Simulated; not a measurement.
Molecular dynamics of LiNbZnO₄

The input (input.yaml):

```yaml
crystal:
  lattice:
    - [6.171852, 0.0, 0.0]
    - [0.0, 6.171852, 0.0]
    - [0.0, 0.0, 8.505393]
  atoms:
    - { symbol: Li, position: [0.219424, 0.0, 0.25] }
    - { symbol: Li, position: [0.0, 0.219424, 0.0] }
    - { symbol: Li, position: [0.0, 0.780576, 0.5] }
    - { symbol: Li, position: [0.780576, 0.0, 0.75] }
    - { symbol: Nb, position: [0.786832, 0.5, 0.75] }
    - { symbol: Nb, position: [0.213168, 0.5, 0.25] }
    - { symbol: Nb, position: [0.5, 0.786832, 0.5] }
    - { symbol: Nb, position: [0.5, 0.213168, 0.0] }
    - { symbol: Zn, position: [0.2591, 0.2591, 0.625] }
    - { symbol: Zn, position: [0.2591, 0.7409, 0.875] }
    - { symbol: Zn, position: [0.7409, 0.7409, 0.125] }
    - { symbol: Zn, position: [0.7409, 0.2591, 0.375] }
    - { symbol: O, position: [0.265839, 0.51737, 0.48354] }
    - { symbol: O, position: [0.51737, 0.734161, 0.73354] }
    - { symbol: O, position: [0.48263, 0.265839, 0.23354] }
    - { symbol: O, position: [0.734161, 0.51737, 0.51646] }
    - { symbol: O, position: [0.734161, 0.48263, 0.98354] }
    - { symbol: O, position: [0.01664, 0.736693, 0.246751] }
    - { symbol: O, position: [0.48263, 0.734161, 0.26646] }
    - { symbol: O, position: [0.51737, 0.265839, 0.76646] }
    - { symbol: O, position: [0.263307, 0.01664, 0.996751] }
    - { symbol: O, position: [0.98336, 0.263307, 0.746751] }
    - { symbol: O, position: [0.736693, 0.01664, 0.003249] }
    - { symbol: O, position: [0.263307, 0.98336, 0.503249] }
    - { symbol: O, position: [0.98336, 0.736693, 0.753249] }
    - { symbol: O, position: [0.736693, 0.98336, 0.496751] }
    - { symbol: O, position: [0.01664, 0.263307, 0.253249] }
    - { symbol: O, position: [0.265839, 0.48263, 0.01646] }
basis:
  ecutwfc: 420.0
kpoints:
  mp_grid: { grid: [2, 2, 2] }
hamiltonian:
  xc: pbe
  dispersion: d3bj
scf:
  occupations: { method: fermi_dirac, width: 0.05 }
  lower_state_search: "off"
md:
  timestep: 1
  n_steps: 150
  ensemble: nve
  temperature: 3000.0
  initial_velocities: maxwell_boltzmann
  seed: 632597
```

Run as:

```bash
$ dft run input.yaml --threads 2 --pin off --max-ram 5120MiB --backend cpu --events-out ev --progress --plain --runs-dir out
```

It starts from an unrelaxed structure (largest force component 0.44 eV/Å).

Output, in part (step lines):

```
md step     0: t =     0.00 fs  T =  3000.0 K  F+E_penalty+E_count = -41412.21046308 eV  E_kin = 10.470060 eV  conserved = -41401.74040317 eV  (9 SCF iters)
[... lines left out ...]
```

The steps, from the saved trajectory:

```tsv
time (fs)	T (K)	potential energy less start (eV)	conserved less start (meV/atom)
0.0	3000	0.000	0.00
5.0	2551	1.571	0.15
10.0	1706	4.525	0.39
15.0	1162	6.428	0.47
20.0	1164	6.418	0.33
25.0	1358	5.737	0.25
30.0	1463	5.371	0.24
35.0	1425	5.504	0.21
40.0	1251	6.112	0.31
45.0	1201	6.287	0.31
50.0	1282	6.004	0.25
55.0	1325	5.855	0.27
60.0	1308	5.912	0.24
65.0	1187	6.334	0.31
70.0	1128	6.542	0.36
75.0	1261	6.079	0.30
80.0	1414	5.543	0.23
85.0	1424	5.506	0.27
90.0	1405	5.576	0.32
95.0	1496	5.257	0.27
100.0	1561	5.029	0.19
105.0	1401	5.586	0.24
110.0	1205	6.275	0.37
115.0	1295	5.959	0.28
120.0	1463	5.371	0.21
125.0	1526	5.154	0.30
130.0	1657	4.695	0.25
135.0	1748	4.374	0.19
140.0	1627	4.801	0.26
145.0	1458	5.392	0.32
150.0	1399	5.595	0.32
```

The run went to its last step. The conserved energy stayed within 0.48 meV per atom of its start (net change 0.32 meV per atom), so the integration is sound. The temperature averaged 0.49 of the 3000 K drawn at the start: a run that starts near a minimum puts about half its kinetic energy into the potential. A run of 0.15 ps of so small a system gives no equilibrium averages.

Mean squared displacements from the first frame to the last, about the centre of mass: Li 0.09 Å², Nb 0.05 Å², Zn 0.06 Å², O 0.09 Å².

Last frame:

```xyz
28
Lattice="6.1719 0.0000 0.0000 0.0000 6.1719 0.0000 0.0000 0.0000 8.5054" Properties=species:S:1:pos:R:3
Li 1.270 -0.041 2.408
Li -0.373 1.549 0.049
Li -0.226 4.884 4.063
Li 4.715 -0.027 6.313
Nb 4.638 3.230 6.408
Nb 1.635 3.118 2.044
Nb 3.155 4.767 4.328
Nb 3.057 1.220 -0.072
Zn 1.485 1.503 5.257
Zn 1.377 4.719 7.589
Zn 4.610 4.514 1.010
Zn 4.865 1.615 3.366
O 1.802 3.104 4.056
O 3.056 4.702 6.269
O 3.281 1.779 1.886
O 4.764 3.283 4.499
O 4.306 2.755 8.275
O -0.051 4.309 2.050
O 2.930 4.691 2.313
O 3.267 1.457 6.266
O 1.500 0.308 8.608
O 6.095 2.007 6.110
O 4.379 -0.025 0.086
O 1.516 6.109 4.275
O 5.857 4.747 6.561
O 4.589 6.035 3.953
O 0.254 1.318 2.119
O 1.378 2.732 0.118
```

Run time: 16 min on 2 threads of Arm Neoverse V2, with other jobs on the host, peak memory 1.1 GiB.
